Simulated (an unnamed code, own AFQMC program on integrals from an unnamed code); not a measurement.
# GeHO (doublet): quantum Monte Carlo beside coupled cluster at angle O2–Ge1–H3 = 89.3°, cc-pVDZ, part 2 of 2

unnamed code, Gaussian basis, and an in-house AFQMC program on its integrals; all values are calculated; cc-pVDZ, frozen cores. The steps go on from the part before.

### 9 CCSDT(Q) on UHF

in.yaml

```yaml
crystal:
  periodic: [false, false, false]
  atoms:
    - {symbol: Ge, position_ang: [0.000000, -0.101345, 0.277573]}
    - {symbol: O, position_ang: [0.000000, 0.369620, -1.305258]}
    - {symbol: H, position_ang: [0.000000, 1.436586, 0.714798]}
basis:
  gaussian: {orbitals: cc-pVDZ}
magnetization: {spin_polarized: true, initial_magnetization: 1}
correlation: {method: ccsdt_q, electrons: outside_noble_gas}
```

Launch:

```console
dft run in.yaml --threads 1 --pin off --events-out ev --progress --plain --max-ram 1382MiB
```

Standard output (excerpt; [...] marks lines left out):

```text
Functional definition: HF
  name "HF"
  cite "Fock, Z. Phys. 61, 126 (1930) doi:10.1007/BF01340294"
  parent pbe
[...]
873 factors; integrals over basis functions are off by at most 2.4e-7 eV
[...]
mean field -58524.06165993 eV, -2150.7195969688 hartree, gradient 1.7e-6 eV, S^2 0.781216; 16 other end points of the search recorded, 0 dependent functions left out
determinant -58524.06165993 eV, -2150.7195969688 hartree, with singles and doubles -58531.23878314 eV, -2150.9833513817 hartree
determinant -58522.95281096 eV, -2150.6788475207 hartree, with singles and doubles -58530.96957404 eV, -2150.9734581297 hartree
determinant -58522.94497954 eV, -2150.6785597211 hartree, with singles and doubles -58531.07872240 eV, -2150.9774692582 hartree
determinant -58522.73816204 eV, -2150.6709593182 hartree, with singles and doubles -58529.27454833 eV, -2150.9111670840 hartree
[...]
determinant -58524.06165993 eV, -2150.7195969688 hartree, with singles and doubles -58531.27812266 eV, -2150.9847970825 hartree
determinant -58522.95281096 eV, -2150.6788475207 hartree, with singles and doubles -58531.11181748 eV, -2150.9786854798 hartree
determinant -58522.94497954 eV, -2150.6785597211 hartree, with singles and doubles -58531.14385483 eV, -2150.9798628309 hartree
15 core orbitals not correlated: weight in the atoms' cores, before any rotation towards them, 0.975 or more for the frozen orbitals, at most 0.026 for the correlated occupied ones
reference -58524.06165993 eV, -2150.7195969688 hartree; 6, 5 occupied and 25, 26 virtual orbitals, 873 factors
second order -6.16559495 eV of doubles, -0.00000000 eV of singles
cycle   1  -6.56152913 eV  change   -4.0e-1 eV  update   1.2e-1
[...]
cycle  24  -7.52845531 eV  change   -6.3e-7 eV  update   1.2e-6
perturbative correction -0.04973699 eV, -0.0018278005 hartree
Total energy: -58531.63985223 eV, -2150.9980903991 hartree
```

Run time: 28 s. Hardware: 1 thread of Arm Neoverse V2, shared host; peak memory 0.26 GiB.

From the report: ⟨S²⟩ of the determinant 0.781 (pure doublet: 0.75); correlation -7.5782 eV; T1 0.087; largest double amplitude 0.13.

### 10 Phaseless AFQMC, CISD trial on UHF

It reads the integrals that the CCSD(T) run on this determinant wrote.

Launch:

```console
afqmc ham --method phaseless --trial cisd --walkers 60 --populations 1 --least-time 40 --time-step 0.005 --steps-per-block 50 --equilibration-blocks 28 --max-blocks 300 --target-error 0.0004 --factor-cut 1e-05 --start spin_pure --seed 1560 --release-times 0.24,0.51,0.99,1.62,2.4 --release-step 0.03 --release-every 4 --taylor-order 6
```

Standard output:

```text
orbitals 31  electrons 6 5  factors 241 of 503
reference energy -2150.71959061 Eh
CCSD correlation -0.26519972 Eh in 17 cycles, weight of the determinant in the CISD state 0.7663
energy of the start -2150.984169 Eh
 block  time / (1/Eh)  mean weight  energy / Eh
     1     0.250  1.0001  -2150.980722
     2     0.500  1.0006  -2150.982629
     3     0.750  0.9998  -2150.984524
     4     1.000  1.0016  -2150.983922
     5     1.250  0.9957  -2150.987902
     6     1.500  0.9992  -2150.987446
     7     1.750  0.9991  -2150.989646
     8     2.000  1.0001  -2150.985185
     9     2.250  1.0002  -2150.993308
    10     2.500  1.0012  -2150.989329
    17     4.250  0.9985  -2150.991279
    25     6.250  0.9984  -2150.986135
    33     8.250  1.0016  -2150.989379
    41    10.250  1.0000  -2150.988805
    49    12.250  1.0005  -2151.003825
    57    14.250  1.0008  -2150.998724
    65    16.250  0.9996  -2150.992213
    73    18.250  0.9975  -2150.997339
    81    20.250  0.9990  -2151.004059
    89    22.250  0.9982  -2151.002065
    97    24.250  0.9977  -2150.989528
   105    26.250  1.0014  -2150.982476
   113    28.250  1.0004  -2151.003948
   121    30.250  1.0032  -2150.988938
   129    32.250  0.9978  -2150.984819
   137    34.250  0.9985  -2150.987368
   145    36.250  1.0017  -2150.988861
   153    38.250  0.9977  -2151.014083
   161    40.250  1.0002  -2150.984296
   169    42.250  1.0028  -2150.983926
   177    44.250  0.9986  -2150.997028
   185    46.250  0.9992  -2150.990336
   193    48.250  0.9998  -2151.000555
   201    50.250  0.9940  -2151.014145
   209    52.250  0.9961  -2150.988254
   217    54.250  1.0001  -2150.978198
   225    56.250  1.0021  -2150.995808
   233    58.250  1.0008  -2150.990688
   241    60.250  0.9997  -2151.007512
   249    62.250  1.0025  -2150.992300
   257    64.250  1.0024  -2150.994839
   265    66.250  1.0016  -2151.000458
   273    68.250  1.0019  -2150.993108
   281    70.250  0.9984  -2150.995335
   289    72.250  0.9987  -2151.000706
   297    74.250  1.0009  -2151.010388
   305    76.250  0.9985  -2151.005843
   313    78.250  0.9975  -2150.992314
   321    80.250  0.9990  -2150.984131
blocks merged  error / Eh  count
     1  0.000561  300
     2  0.000671  150
     4  0.000801  75
     8  0.000933  37
    16  0.000912  18
    32  0.000781  9
released: time / (1/Eh)  energy / Eh  error  mean overlap
  0.24  -2150.995774  0.000975  0.9994
  0.51  -2150.995774  0.000897  0.9992
  0.99  -2150.996835  0.001186  0.9797
  1.62  -2150.996808  0.001162  0.9774
  2.40  -2150.997139  0.001275  0.9830
energy -2150.995505 +/- 0.000933 Eh
```

Energy -58531.5695 ± 0.0254 eV. Caveats: constraint bias not in the error; error above the target.

### 11 Phaseless AFQMC, single-determinant trial on UHF

It reads the integrals that the CCSD(T) run on this determinant wrote.

Launch:

```console
afqmc ham --method phaseless --trial hf --walkers 120 --populations 1 --least-time 40 --time-step 0.005 --steps-per-block 20 --equilibration-blocks 112 --max-blocks 600 --target-error 0.0012000000000000001 --factor-cut 1e-05 --start spin_pure --seed 8250 --taylor-order 6
```

Standard output:

```text
orbitals 31  electrons 6 5  factors 241 of 503
reference energy -2150.71959061 Eh
CCSD correlation -0.26519972 Eh in 17 cycles, weight of the determinant in the CISD state 0.7663
energy of the start -2150.720366 Eh
 block  time / (1/Eh)  mean weight  energy / Eh
     1     0.100  1.0004  -2150.787739
     2     0.200  1.0023  -2150.831855
     3     0.300  1.0022  -2150.875090
     4     0.400  1.0008  -2150.875378
     5     0.500  1.0000  -2150.893130
     6     0.600  1.0013  -2150.897916
     7     0.700  0.9991  -2150.916494
     8     0.800  0.9993  -2150.917245
     9     0.900  1.0022  -2150.934894
    10     1.000  0.9986  -2150.925336
    18     1.800  1.0017  -2150.982801
    35     3.500  1.0004  -2150.959951
    52     5.200  1.0002  -2150.975003
    69     6.900  1.0007  -2150.986402
    86     8.600  1.0016  -2150.993909
   103    10.300  1.0017  -2150.959536
   120    12.000  0.9996  -2150.960379
   137    13.700  1.0012  -2151.005350
   154    15.400  0.9997  -2151.001278
   171    17.100  0.9997  -2150.970225
   188    18.800  0.9973  -2150.981380
   205    20.500  1.0006  -2150.988729
   222    22.200  0.9979  -2151.032663
   239    23.900  1.0005  -2151.043828
   256    25.600  1.0028  -2150.959058
   273    27.300  0.9932  -2150.987935
   290    29.000  0.9982  -2151.053900
   307    30.700  0.9968  -2151.003921
   324    32.400  1.0008  -2151.020646
   341    34.100  1.0033  -2151.044651
   358    35.800  1.0027  -2151.012296
   375    37.500  1.0011  -2150.987095
   392    39.200  1.0015  -2150.975942
   409    40.900  0.9995  -2150.993926
   426    42.600  1.0020  -2151.009914
   443    44.300  1.0002  -2151.020548
   460    46.000  0.9954  -2150.989700
   477    47.700  1.0004  -2150.991520
   494    49.400  0.9985  -2151.037273
   511    51.100  0.9905  -2150.989463
   528    52.800  0.9965  -2150.978725
   545    54.500  0.9998  -2150.954979
   562    56.200  0.9977  -2150.987446
   579    57.900  1.0021  -2150.994555
   596    59.600  1.0001  -2150.972313
   613    61.300  1.0004  -2150.981952
   630    63.000  0.9915  -2151.003229
   647    64.700  0.9988  -2150.987652
   664    66.400  1.0008  -2150.986335
   681    68.100  0.9991  -2150.988446
   698    69.800  0.9999  -2151.036522
blocks merged  error / Eh  count
     1  0.001026  600
     2  0.001354  300
     4  0.001751  150
     8  0.002120  75
    16  0.002422  37
    32  0.002588  18
    64  0.002965  9
energy -2150.998208 +/- 0.002588 Eh
```

Hardware: 1 thread of Arm Neoverse V2, shared host.

Energy -58531.6430 ± 0.0704 eV. Caveats: constraint bias not in the error; error above the target.

### 12 Free-projection AFQMC, CISD trial on UHF

It reads the integrals that the CCSD(T) run on this determinant wrote.

Launch:

```console
afqmc ham --method free --trial cisd --walkers 60 --time-step 0.03 --max-blocks 80 --target-error 0.0004 --factor-cut 1e-05 --seed 2407 --times 0,0.21,0.42,0.81,1.2,1.8,2.4,3 --taylor-order 8
```

Standard output:

```text
orbitals 31  electrons 6 5  factors 241 of 503
reference energy -2150.71959061 Eh
CCSD correlation -0.26519972 Eh in 17 cycles, weight of the determinant in the CISD state 0.7663
repeat  energy at the last time / Eh  error
    10  -2150.991194  0.002506
    20  -2150.995298  0.002407
    30  -2150.995245  0.001792
    40  -2150.995614  0.001770
    50  -2150.995713  0.001620
    60  -2150.996889  0.001479
    70  -2150.996116  0.001349
    80  -2150.996572  0.001243
time / (1/Eh)  energy / Eh  error  mean overlap
  0.00  -2150.984851  0.000578  1.3031
  0.21  -2150.989642  0.000544  1.3049
  0.42  -2150.991503  0.000561  1.3127
  0.81  -2150.992929  0.000607  1.3283
  1.20  -2150.994230  0.000570  1.3448
  1.80  -2150.996713  0.000828  1.3493
  2.40  -2150.997697  0.001012  1.3453
  3.00  -2150.996572  0.001243  1.3675
energy -2150.996572 +/- 0.001243 Eh
```

Energy -58531.5985 ± 0.0338 eV. The run doesn't count as converged. Caveats: remainder of the start not in the error; error above the target.

### 13 AFQMC on the ladder

On the UHF determinant, counted from CCSDT(Q) (a yardstick, not exact):

| level | energy (eV) | from CCSDT(Q) (meV) | statistical error (meV) |
| --- | --- | --- | --- |
| HF | -58524.0615 | +7578.4 |  |
| MP2 | -58530.2271 | +1412.8 |  |
| CCSD | -58531.2779 | +361.9 |  |
| CCSD(T) | -58531.5247 | +115.1 |  |
| CCSDT(Q) | -58531.6399 | 0.0 |  |
| Phaseless AFQMC, CISD trial, step 0.005, 60 walkers | -58531.5695 | +70.4 | 25.4 |
| Phaseless AFQMC, single-determinant trial, step 0.005, 120 walkers | -58531.6430 | -3.2 | 70.4 |

The functionals' totals stand on their own zeros and serve differences with other points: PBE -58568.183 eV; r2SCAN -58577.446 eV; PBE0 -58569.290 eV; B3LYP -58580.001 eV; wB97M-V -58574.860 eV; B2PLYP -58565.544 eV.

### 14 What came out

This closing draws on all 2 parts.

```
                                                      quantity             value
                                  CCSD(T) on UHF from CCSDT(Q)        +115.1 meV
              Phaseless AFQMC, CISD trial on UHF from CCSDT(Q)  +70.4 ± 25.4 meV
Phaseless AFQMC, single-determinant trial on UHF from CCSDT(Q)   -3.2 ± 70.4 meV
```

In words: On UHF the phaseless walk with the CISD trial lies +70.4 meV from CCSDT(Q), within three error bars. Error bars are statistical and leave out the constraint, the time step and what remains of the start.
